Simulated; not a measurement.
# VPbS3: what a guessed cell relaxes into

The task: take a trial cell of VPbS3 to zero force and stress.

Computed with an electronic-structure code (DFT PBE, scalar-relativistic, plane waves, PAW, unless a step's input says otherwise).

## 1. The starting structure

Symmetry: P4mm, No. 99, tetragonal system. Conventional cell: a = 4.641 Å, b = 4.641 Å, c = 4.642 Å, α = 90.00°, β = 90.00°, γ = 90.00°. V (site symmetry 4mm) has 6 S at 2.32 Å as nearest neighbours. Pb (site symmetry 4mm) is surrounded by 12 S at 3.27 to 3.29 Å. S (site symmetry 2mm) has 2 V at 2.32 Å and 4 Pb at 3.27 to 3.29 Å as nearest neighbours. S (site symmetry 4mm) is surrounded by 2 V at 2.32 Å and 4 Pb at 3.28 Å.

As a file:

```cif
data_structure
_symmetry_space_group_name_H-M 'P 1'
_symmetry_Int_Tables_number 1
_cell_length_a 4.6414
_cell_length_b 4.6414
_cell_length_c 4.6423
_cell_angle_alpha 90.000
_cell_angle_beta 90.000
_cell_angle_gamma 90.000
_cell_volume 100.01
loop_
_atom_site_label
_atom_site_type_symbol
_atom_site_fract_x
_atom_site_fract_y
_atom_site_fract_z
_atom_site_occupancy
V1 V 0.00000 0.00000 0.49788 1
Pb1 Pb 0.50000 0.50000 0.99642 1
S1 S 0.00000 0.50000 0.49889 1
S2 S 0.50000 0.00000 0.49889 1
S3 S 0.00000 0.00000 0.99794 1
```

The cell is invented: species swapped into a database cell of BaHfO3 (P4mm, No. 99), with Pb on the Ba sites, V on the Hf sites and S on the O sites. The dimensions are guesses.

## 2. Probe: one point on a coarse mesh

input.yaml reads:

```yaml
crystal:
  lattice:
    - [4.64140895, 0.0, 0.0]
    - [0.0, 4.64140895, 0.0]
    - [0.0, 0.0, 4.64231077]
  atoms:
    - { symbol: V, position: [0.0, 0.0, 0.49787533], spin: 2.0 }
    - { symbol: Pb, position: [0.5, 0.5, 0.99642497] }
    - { symbol: S, position: [0.0, 0.5, 0.49889013] }
    - { symbol: S, position: [0.5, 0.0, 0.49889013] }
    - { symbol: S, position: [0.0, 0.0, 0.9979412] }
basis:
  ecutwfc: 420
kpoints:
  mp_grid: { grid: [4, 4, 4] }
hamiltonian:
  xc: pbe
scf:
  occupations: { method: gaussian, width: 0.1 }
  lower_state_search: "off"
output:
  forces: true
  stress: true
  eigenvalues: true
  populations: true
magnetization:
  spin_polarized: true
```

The run is started by

```console
$ dft run input.yaml --threads 1 --pin off --max-ram 2560MiB --backend cpu --events-out ev --progress --plain --runs-dir out
```

The program printed (excerpt; [...] marks lines left out):

```text
Warning: RAYON_NUM_THREADS=1 ignored (pool sized by the plan → 1); use --threads N
[...]
Pseudopotentials: kind: paw
Pseudopotential: V, paw, valence charge 13, recommended cutoff 420 eV (normal), V.paw
Pseudopotential: Pb, paw, valence charge 14, recommended cutoff 420 eV (normal), Pb.paw
Pseudopotential: S, paw, valence charge 6, recommended cutoff 420 eV (normal), S.paw
Functional definition: PBE
[...]
Crystal: 5 atoms, lattice volume = 100.008 Å³
Basis set: ecut = 420 eV, 1935 PW (Γ), exchange–correlation on 64×64×64 points (8 copies of the dense FFT grid, shifted against one another)
Bands: 29, of which v1, the nominal top of the filled ones, is band 23 counted from 1 (22 counted from 0)
Symmetry: 8 space group operations
[...]
  atom   1  V      0.00000000     0.00000000    -0.01839650
  atom   2  Pb    -0.00000000     0.00000000    -0.01991318
  atom   3  S      0.00000000     0.00000000     0.00636403
  atom   4  S      0.00000000     0.00000000     0.00636403
  atom   5  S     -0.00000000     0.00000000     0.02558515
[...]
--- Stress (GPa, compression-positive) ---
        2.107296       0.000000       0.000000
        0.000000       2.107296       0.000000
        0.000000       0.000000       2.111064
  P = ⅓ Tr σ = 2.1086 GPa (21.086 kbar)
--- Band table (eV; the first three rows and the last of 36) ---
[...]
--- Löwdin populations: 5 sites ---
  site symbol       q [e]    m [muB]
     0      V     12.3166     0.8348
     1     Pb     13.2994     0.0747
     2      S      6.3851    -0.0765
     3      S      6.3851    -0.0765
     4      S      6.3855    -0.0761
  spilling = 0.005072 (of n_electrons = 45.000000)
```

Wall time 9.6 s (1 thread of Intel Xeon 6975P-C (Granite Rapids), shared host); peak memory 0.44 GiB.

Site by site:

```csv
atom,moment in the atom's sphere (μB),Löwdin electrons
V1,0.68,12.32
Pb2,0.03,13.30
S3,-0.05,6.39
S4,-0.05,6.39
S5,-0.05,6.39
```

The Löwdin counts miss 0.23 of the 45 electrons, which the atomic orbitals do not span, so they are no charges.

The probe gives pressure 2.1 GPa, largest force 0.03 eV/Å, gap on this mesh none (metal). The coarse relaxation is skipped.

[end of part 1 of 4]
